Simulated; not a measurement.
# Sr: what the functional changes

How much do pressure and electronic structure of Sr hang on the functional? The cell is held and solved under LDA, PBEsol, r²SCAN. Some runs scale the volume too.

The COD cell was measured well above room temperature, so it is larger than a cold one.

Program: an electronic-structure code. Level of theory: DFT, scalar-relativistic, functionals as named in each step. These are calculated values, not measurements.

## Step 1: The structure to begin with

It takes space group Im-3m (No. 229, cubic). Conventional cell: a = 4.850 Å, b = 4.850 Å, c = 4.850 Å, α = 90.00°, β = 90.00°, γ = 90.00°. Sr (site symmetry m-3m) is surrounded by 8 Sr at 4.20 Å.

Structure file:

```
CELL_PARAMETERS angstrom
-2.42500 2.42500 2.42500
2.42500 -2.42500 2.42500
2.42500 2.42500 -2.42500
ATOMIC_POSITIONS crystal
Sr 0.00000 0.00000 0.00000
```

## Step 2: LDA, LAPW

input.yaml reads:

```yaml
crystal:
  lattice:
    - [-2.425, 2.425, 2.425]
    - [2.425, -2.425, 2.425]
    - [2.425, 2.425, -2.425]
  atoms:
    - { symbol: Sr, position: [0.0, 0.0, 0.0] }
kpoints:
  mp_grid: { grid: [10, 10, 10] }
  band_path:
    path:
      - [0.0, 0.0, 0.0]
      - [0.5, -0.5, 0.5]
      - [0.0, 0.0, 0.5]
      - [0.0, 0.0, 0.0]
      - [0.25, 0.25, 0.25]
      - [0.5, -0.5, 0.5]
      - [0.25, 0.25, 0.25]
      - [0.0, 0.0, 0.5]
    npoints: 5
scf:
  occupations: { method: fermi_dirac, width: 0.05 }
hamiltonian:
  xc: lda
  pseudopotentials: { kind: all_electron, lapw: { basis_error: 0.0005 } }
output:
  forces: true
  stress: true
  eigenvalues: true
```

Standard output (excerpt; [...] marks lines left out):

```text
LAPW: plane waves up to 4.631 Å⁻¹, error target 5.0e-4 eV per atom; small_component_spin mean_spin; Sr in spheres of 2.100 Å, 20 of its electrons in bands, Dirac shells []
[...]
Pseudopotentials: kind: all_electron
Pseudopotential: Sr, LAPW, valence charge 20, Koelling and Harmon's equation, gaussian nucleus
Functional definition: SPW92
[...]
Crystal: 1 atoms, lattice volume = 57.042 Å³
Basis set: ecut = 81.70406949835414 eV, 87 PW (Γ), exchange–correlation at level 2
Bands: 14, of which v1, the nominal top of the filled ones, is band 10 counted from 1 (9 counted from 0)
Symmetry: 48 space group operations
Space group: Im-3m (ITA 229), of the structure as read, at distance tolerance 3.8e-5 Å
k-points: 47 of 1000
[...]
SCF iter   1: F=—  HF=-86419.268331 eV  |F-HF|=—  |Δ(HF+E_count)|=         —  Δρ=2.69e-3  dr2=7.12e-3  ethr=3.55e-5  ⟨swp⟩=3.7  Hψ=4430  notcnv=0
[...]
SCF iter   7: F=-86419.273319 eV  HF=-86419.273319 eV  |F-HF|=9.58e-9  |Δ(HF+E_count)|=   2.26e-7  Δρ=8.57e-6  dr2=5.64e-8  ethr=9.26e-9  ⟨swp⟩=2.0  Hψ=2050  notcnv=0
[...]
NSCF: frozen V_eff on 36 k-points
SCF converged after 7 iterations
Free energy (F): -86419.273319 eV
[...]
E sigma→0 (E₀):  -86419.268459 eV
Entropy (-TS):   -0.009720 eV (-9.720 meV/atom)
Fermi energy:    5.511474 eV
[...]
--- Forces (eV/Å), atoms counted from 1 ---
  atom   1  Sr    -0.00000000    -0.00000000    -0.00000000
[...]
--- Stress (GPa, compression-positive) ---
       -1.845397       0.000000       0.000000
        0.000000      -1.845397      -0.000000
        0.000000      -0.000000      -1.845397
  P = ⅓ Tr σ = -1.8454 GPa (-18.454 kbar)
--- Band table (eV; the first three rows and the last of 47) ---
  k-point 0: bands = ["-118.3359", "-118.3359", "-118.3359", "-118.3344", "-118.3344", "-31.1163", "-13.0290", "-13.0290", "-13.0290", "1.8753", "7.7103", "7.7103", "7.7103", "9.0148"]
[...]
```

Run time: 1.8 s. Hardware: 1 thread, shared host.

In short: pressure -1.85 GPa; no gap.

## Step 3: LDA, PAW

Changes to input.yaml since step 2:

```diff
@@ -24,3 +24,3 @@
   xc: lda
-  pseudopotentials: { kind: all_electron, lapw: { basis_error: 0.0005 } }
+  pseudopotentials: { kind: paw }
 output:
@@ -29 +29,2 @@
   eigenvalues: true
+  efg: { contact_densities: true }
```

Standard output (excerpt; [...] marks lines left out):

```text
Sr: output.efg is read without spin–orbit coupling, which moves field gradients at and beside such atoms by some per cent and up to a factor of two; PAW files take it under magnetization.noncollinear and magnetization.spin_orbit
[...]
Pseudopotentials: kind: paw
Pseudopotential: Sr, paw, valence charge 10, recommended cutoff 420 eV (normal)
[... 1 set-up line as earlier in the session ...]
[...]
Crystal: 1 atoms, lattice volume = 57.042 Å³
Basis set: ecut = 420 eV, 1061 PW (Γ)
Bands: 9, of which v1, the nominal top of the filled ones, is band 5 counted from 1 (4 counted from 0)
[... 2 set-up lines as earlier in the session ...]
k-points: 47 of 1000
[...]
SCF iter   1: F=—  HF=-3444.262424 eV  |F-HF|=—  |Δ(HF+E_count)|=         —  Δρ=3.32e-3  dr2=2.24e-3  ethr=1.77e-3  ⟨swp⟩=7.1  Hψ=3741  notcnv=0
[...]
NSCF: frozen V_eff on 36 k-points
SCF converged after 6 iterations
Free energy (F): -3444.262750 eV
[...]
E sigma→0 (E₀):  -3444.257885 eV
Entropy (-TS):   -0.009729 eV (-9.729 meV/atom)
Fermi energy:    4.647282 eV
[...]
--- Forces (eV/Å), atoms counted from 1 ---
  atom   1  Sr     0.00000000    -0.00000000    -0.00000000
[...]
--- Stress (GPa, compression-positive) ---
       -1.845338      -0.000000      -0.000000
       -0.000000      -1.845338      -0.000000
        0.000000       0.000000      -1.845338
  P = ⅓ Tr σ = -1.8453 GPa (-18.453 kbar)
--- PAW observables at the nuclei: V_zz in 10²¹ V/m², potentials from the cell's mean, atoms counted from 1 ---
  atom   1  Sr V_zz =    +0.000000   η = 0.0000   by run symmetry: forbidden
            electrostatic potential = -5503.533096 V   contact ρ = 399289.205166 e/Å³
--- Band table (eV; the first three rows and the last of 47) ---
  k-point 0: bands = ["-31.9846", "-13.8953", "-13.8953", "-13.8953", "1.0108", "6.8464", "6.8464", "6.8464", "8.1508"]
[...]
```

It took 2.1 s on 1 thread, shared host.

This run gives: pressure -1.85 GPa; no gap.

## Step 4: LDA, LAPW, volume × 1.04

input.yaml reads:

```yaml
crystal:
  lattice:
    - [-2.4569115543, 2.4569115543, 2.4569115543]
    - [2.4569115543, -2.4569115543, 2.4569115543]
    - [2.4569115543, 2.4569115543, -2.4569115543]
  atoms:
    - { symbol: Sr, position: [0.0, 0.0, 0.0] }
kpoints:
  mp_grid: { grid: [10, 10, 10] }
scf:
  occupations: { method: fermi_dirac, width: 0.05 }
hamiltonian:
  xc: lda
  pseudopotentials: { kind: all_electron, lapw: { basis_error: 0.0005 } }
output:
  forces: true
  stress: true
  eigenvalues: true
```

Standard output (excerpt; [...] marks lines left out):

```text
LAPW: plane waves up to 4.552 Å⁻¹, error target 5.0e-4 eV per atom; small_component_spin mean_spin; Sr in spheres of 2.128 Å, 20 of its electrons in bands, Dirac shells []
[...]
[... 3 set-up lines as earlier in the session ...]
[...]
Crystal: 1 atoms, lattice volume = 59.324 Å³
Basis set: ecut = 78.93740333205184 eV, 87 PW (Γ), exchange–correlation at level 2
Bands: 14, of which v1, the nominal top of the filled ones, is band 10 counted from 1 (9 counted from 0)
[... 1 set-up line as earlier in the session ...]
Space group: Im-3m (ITA 229), of the structure as read, at distance tolerance 3.9e-5 Å
k-points: 47 of 1000
[...]
SCF iter   1: F=—  HF=-86419.239884 eV  |F-HF|=—  |Δ(HF+E_count)|=         —  Δρ=2.68e-3  dr2=7.52e-3  ethr=3.75e-5  ⟨swp⟩=3.7  Hψ=4418  notcnv=0
[...]
SCF iter   7: F=-86419.245265 eV  HF=-86419.245265 eV  |F-HF|=1.23e-8  |Δ(HF+E_count)|=   2.75e-7  Δρ=8.26e-6  dr2=5.42e-8  ethr=9.57e-9  ⟨swp⟩=2.0  Hψ=2052  notcnv=0
[...]
SCF converged after 7 iterations
Free energy (F): -86419.245265 eV
[...]
E sigma→0 (E₀):  -86419.239675 eV
Entropy (-TS):   -0.011180 eV (-11.180 meV/atom)
Fermi energy:    5.233413 eV
[...]
--- Forces (eV/Å), atoms counted from 1 ---
  atom   1  Sr    -0.00000000     0.00000000    -0.00000000
[...]
--- Stress (GPa, compression-positive) ---
       -2.085841       0.000000      -0.000000
        0.000000      -2.085841       0.000000
       -0.000000       0.000000      -2.085841
  P = ⅓ Tr σ = -2.0858 GPa (-20.858 kbar)
--- Band table (eV; the first three rows and the last of 47) ---
  k-point 0: bands = ["-118.7123", "-118.7123", "-118.7123", "-118.7111", "-118.7111", "-31.4831", "-13.4009", "-13.4009", "-13.4009", "1.6493", "7.3755", "7.3755", "7.3755", "8.6330"]
[...]
```

Run time: 1.7 s. Hardware: 1 thread, shared host.

Result: pressure -2.09 GPa; no gap.

## Step 5: LDA, PAW, volume × 1.04

Changes to input.yaml since step 4:

```diff
@@ -13,3 +13,3 @@
   xc: lda
-  pseudopotentials: { kind: all_electron, lapw: { basis_error: 0.0005 } }
+  pseudopotentials: { kind: paw }
 output:
@@ -18 +18,2 @@
   eigenvalues: true
+  efg: { contact_densities: true }
```

Standard output (excerpt; [...] marks lines left out):

```text
Sr: output.efg is read without spin–orbit coupling, which moves field gradients at and beside such atoms by some per cent and up to a factor of two; PAW files take it under magnetization.noncollinear and magnetization.spin_orbit
[...]
[... 3 set-up lines as earlier in the session ...]
[...]
Crystal: 1 atoms, lattice volume = 59.324 Å³
Basis set: ecut = 420 eV, 1157 PW (Γ)
Bands: 9, of which v1, the nominal top of the filled ones, is band 5 counted from 1 (4 counted from 0)
[... 2 set-up lines as earlier in the session ...]
k-points: 47 of 1000
[...]
SCF iter   1: F=—  HF=-3444.234373 eV  |F-HF|=—  |Δ(HF+E_count)|=         —  Δρ=3.35e-3  dr2=2.54e-3  ethr=1.77e-3  ⟨swp⟩=7.3  Hψ=3779  notcnv=0
[...]
SCF converged after 6 iterations
Free energy (F): -3444.234685 eV
[...]
E sigma→0 (E₀):  -3444.229089 eV
Entropy (-TS):   -0.011191 eV (-11.191 meV/atom)
Fermi energy:    4.402376 eV
[...]
--- Forces (eV/Å), atoms counted from 1 ---
  atom   1  Sr     0.00000000    -0.00000000    -0.00000000
[...]
--- Stress (GPa, compression-positive) ---
       -2.085681      -0.000000      -0.000000
       -0.000000      -2.085681      -0.000000
        0.000000      -0.000000      -2.085681
  P = ⅓ Tr σ = -2.0857 GPa (-20.857 kbar)
--- PAW observables at the nuclei: V_zz in 10²¹ V/m², potentials from the cell's mean, atoms counted from 1 ---
  atom   1  Sr V_zz =    -0.000000   η = 0.0000   by run symmetry: forbidden
            electrostatic potential = -5503.154073 V   contact ρ = 399288.841898 e/Å³
--- Band table (eV; the first three rows and the last of 47) ---
  k-point 0: bands = ["-32.3179", "-14.2338", "-14.2338", "-14.2338", "0.8180", "6.5448", "6.5448", "6.5448", "7.8023"]
[...]
```

Wall time 1.3 s (1 thread, shared host).

Result: pressure -2.09 GPa; no gap.

## Step 6: PBEsol, LAPW

input.yaml reads:

```yaml
crystal:
  lattice:
    - [-2.425, 2.425, 2.425]
    - [2.425, -2.425, 2.425]
    - [2.425, 2.425, -2.425]
  atoms:
    - { symbol: Sr, position: [0.0, 0.0, 0.0] }
kpoints:
  mp_grid: { grid: [10, 10, 10] }
  band_path:
    path:
      - [0.0, 0.0, 0.0]
      - [0.5, -0.5, 0.5]
      - [0.0, 0.0, 0.5]
      - [0.0, 0.0, 0.0]
      - [0.25, 0.25, 0.25]
      - [0.5, -0.5, 0.5]
      - [0.25, 0.25, 0.25]
      - [0.0, 0.0, 0.5]
    npoints: 5
scf:
  occupations: { method: fermi_dirac, width: 0.05 }
hamiltonian:
  xc: pbesol
  pseudopotentials: { kind: all_electron, lapw: { basis_error: 0.0005 } }
output:
  forces: true
  stress: true
  eigenvalues: true
```

Standard output (excerpt; [...] marks lines left out):

```text
LAPW: plane waves up to 4.624 Å⁻¹, error target 5.0e-4 eV per atom; small_component_spin mean_spin; Sr in spheres of 2.100 Å, 20 of its electrons in bands, Dirac shells []
[...]
[... 2 set-up lines as earlier in the session ...]
Functional definition: PBEsol
[...]
Crystal: 1 atoms, lattice volume = 57.042 Å³
Basis set: ecut = 81.47129936036114 eV, 87 PW (Γ), exchange–correlation at level 2
Bands: 14, of which v1, the nominal top of the filled ones, is band 10 counted from 1 (9 counted from 0)
[... 2 set-up lines as earlier in the session ...]
k-points: 47 of 1000
[...]
SCF iter   1: F=—  HF=-86467.086712 eV  |F-HF|=—  |Δ(HF+E_count)|=         —  Δρ=2.86e-3  dr2=8.05e-3  ethr=4.02e-5  ⟨swp⟩=3.6  Hψ=4399  notcnv=0
[...]
SCF iter   7: F=-86467.093245 eV  HF=-86467.093245 eV  |F-HF|=1.06e-8  |Δ(HF+E_count)|=   1.72e-7  Δρ=7.02e-6  dr2=3.30e-8  ethr=9.46e-9  ⟨swp⟩=2.0  Hψ=2049  notcnv=0
[...]
NSCF: frozen V_eff on 36 k-points
SCF converged after 7 iterations
Free energy (F): -86467.093245 eV
[...]
E sigma→0 (E₀):  -86467.087871 eV
Entropy (-TS):   -0.010748 eV (-10.748 meV/atom)
Fermi energy:    5.628744 eV
[...]
--- Forces (eV/Å), atoms counted from 1 ---
  atom   1  Sr    -0.00000000     0.00000000    -0.00000000
[...]
--- Stress (GPa, compression-positive) ---
       -1.153846      -0.000000       0.000000
       -0.000000      -1.153846      -0.000000
        0.000000      -0.000000      -1.153846
  P = ⅓ Tr σ = -1.1538 GPa (-11.538 kbar)
--- Band table (eV; the first three rows and the last of 47) ---
  k-point 0: bands = ["-118.0362", "-118.0362", "-118.0362", "-118.0348", "-118.0348", "-30.9904", "-12.8952", "-12.8952", "-12.8952", "2.0054", "7.9237", "7.9237", "7.9237", "9.2200"]
[...]
```

Run time: 2.3 s. Hardware: 1 thread, shared host.

Read from it: pressure -1.15 GPa; no gap.

(Continued in part 2 of 2.)
